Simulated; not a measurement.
# HfTa3N2: from a guess to a relaxed structure

The task: take a trial cell of HfTa3N2 to zero force and stress.

Method: DFT PBE, scalar-relativistic, plane waves, PAW.

### Step 1. The starting structure

Symmetry: P6/mmm, No. 191, hexagonal system. Conventional cell: a = 5.571 Å, b = 5.571 Å, c = 3.228 Å, α = 90.00°, β = 90.00°, γ = 120.00°. Hf (site symmetry 6/mmm) is surrounded by 6 N at 3.22 Å and 12 Ta at 3.22 Å and 2 Hf at 3.23 Å. Ta (site symmetry mmm) has 4 N at 2.28 Å as nearest neighbours. N (site symmetry -6m2) has 6 Ta at 2.28 Å and 3 Hf at 3.22 Å as nearest neighbours.

As a file:

```
Hf Ta N
1.0
     5.57092    0.00000    0.00000
    -2.78546    4.82456    0.00000
     0.00000    0.00000    3.22795
Hf Ta N
1 3 2
Direct
  0.00000 0.00000 0.50000
  0.00000 0.50000 0.00000
  0.50000 0.50000 0.00000
  0.50000 0.00000 0.00000
  0.66667 0.33333 0.50000
  0.33333 0.66667 0.50000
```

Recipe of the guess: species swapped into a database cell of TbB2Ir3 (P6/mmm, No. 191), with Hf on the Tb sites, N on the B sites and Ta on the Ir sites. Its size is a rough estimate.

### Step 2. Probe: one point on a coarse mesh

Input file input.yaml:

```yaml
crystal:
  lattice:
    - [5.57092394, 0.0, 0.0]
    - [-2.78546197, 4.82456166, 0.0]
    - [0.0, 0.0, 3.22795301]
  atoms:
    - { symbol: Hf, position: [0.0, 0.0, 0.5] }
    - { symbol: Ta, position: [0.0, 0.5, 0.0] }
    - { symbol: Ta, position: [0.5, 0.5, 0.0] }
    - { symbol: Ta, position: [0.5, 0.0, 0.0] }
    - { symbol: "N", position: [0.66666667, 0.33333333, 0.5] }
    - { symbol: "N", position: [0.33333333, 0.66666667, 0.5] }
basis:
  ecutwfc: 420
kpoints:
  mp_grid: { grid: [6, 6, 6] }
hamiltonian:
  xc: pbe
scf:
  occupations: { method: gaussian, width: 0.1 }
  lower_state_search: "off"
output:
  forces: true
  stress: true
  eigenvalues: true
```

Launch:

```sh
dft run input.yaml --threads 1 --pin off --max-ram 2560MiB --backend cpu --events-out ev --progress --plain --runs-dir out
```

Standard output, cut to the lines that bear on the results:

```text
[...]
SCF converged after 8 iterations
Free energy (F): -46287.288764 eV
[...]
E sigma→0 (E₀):  -46287.278604 eV
Entropy (-TS):   -0.020320 eV (-3.387 meV/atom)
Fermi energy:    19.199791 eV
[...]
--- Forces (eV/Å), atoms counted from 1 ---
  atom   1  Hf     0.00000000     0.00000000     0.00000000
  atom   2  Ta    -0.00000000    -0.00000000     0.00000000
  atom   3  Ta    -0.00000000     0.00000000     0.00000000
  atom   4  Ta     0.00000000    -0.00000000     0.00000000
  atom   5  N     -0.00000000    -0.00000000     0.00000000
  atom   6  N     -0.00000000     0.00000000     0.00000000
[...]
--- Stress (GPa, compression-positive) ---
        5.003821      -0.000000      -0.000000
        0.000000       5.003821       0.000000
       -0.000000       0.000000     -23.307150
  P = ⅓ Tr σ = -4.4332 GPa (-44.332 kbar)
--- Band table (eV; the first three rows and the last of 28) ---
[...]
```

Wall time 11 s (1 thread of AMD EPYC (Zen 3), shared host); peak memory 0.43 GiB.

From the probe: pressure -4.4 GPa, largest force 0.00 eV/Å, gap on this mesh none (metal). A cheap, loose relaxation comes first.

### Step 3. Spin check on a coarse mesh

input.yaml: that of step 2 with these lines changed.

```diff
@@ -7,5 +7,5 @@
     - { symbol: Hf, position: [0.0, 0.0, 0.5] }
-    - { symbol: Ta, position: [0.0, 0.5, 0.0] }
-    - { symbol: Ta, position: [0.5, 0.5, 0.0] }
-    - { symbol: Ta, position: [0.5, 0.0, 0.0] }
+    - { symbol: Ta, position: [0.0, 0.5, 0.0], spin: 1.0 }
+    - { symbol: Ta, position: [0.5, 0.5, 0.0], spin: 1.0 }
+    - { symbol: Ta, position: [0.5, 0.0, 0.0], spin: 1.0 }
     - { symbol: "N", position: [0.66666667, 0.33333333, 0.5] }
@@ -25 +25,4 @@
   eigenvalues: true
+  populations: true
+magnetization:
+  spin_polarized: true
```

Launch:

```sh
dft run input.yaml --threads 1 --pin off --max-ram 2560MiB --backend cpu --events-out ev --progress --plain --runs-dir out
```

Standard output, cut to the lines that bear on the results:

```text
[...]
SCF converged after 17 iterations
Magnetization: 0.0000 μB (37.5000 up, 37.5000 down)
Absolute magnetization: 0.0000 μB (∫|ρ↑−ρ↓|, with the PAW one-centre terms)
Spin contamination: 0.0000 ħ² per cell (⟨S²⟩ above its minimum at these occupations)
[...]
       -0.000000       0.000000     -23.307753
  P = ⅓ Tr σ = -4.4329 GPa (-44.329 kbar)
--- Band table (eV; the first three rows and the last of 56) ---
[...]
--- Löwdin populations: 6 sites ---
  site symbol       q [e]    m [muB]
     0     Hf     25.7522     0.0000
     1     Ta     12.5277     0.0000
     2     Ta     12.5277     0.0000
     3     Ta     12.5277     0.0000
     4      N      5.6698     0.0000
     5      N      5.6698     0.0000
  spilling = 0.004336 (of n_electrons = 75.000000)
```

It took 48 s on 1 thread of AMD EPYC (Zen 3), shared host; peak memory 0.51 GiB.

Per atom:

```csv
atom,Löwdin electrons
Hf1,25.75
Ta2,12.53
Ta3,12.53
Ta4,12.53
N5,5.67
N6,5.67
```

The Löwdin counts miss 0.33 of the 75 electrons, which the atomic orbitals do not span, so they are no charges.

The same cell is solved with trial moments on Ta. The largest site moment that stays is 0.00 μB and the cell's total 0.00 μB. The workflow keeps spin only above 0.25 μB on a site, so the next run goes without spin.

[end of part 1 of 3]
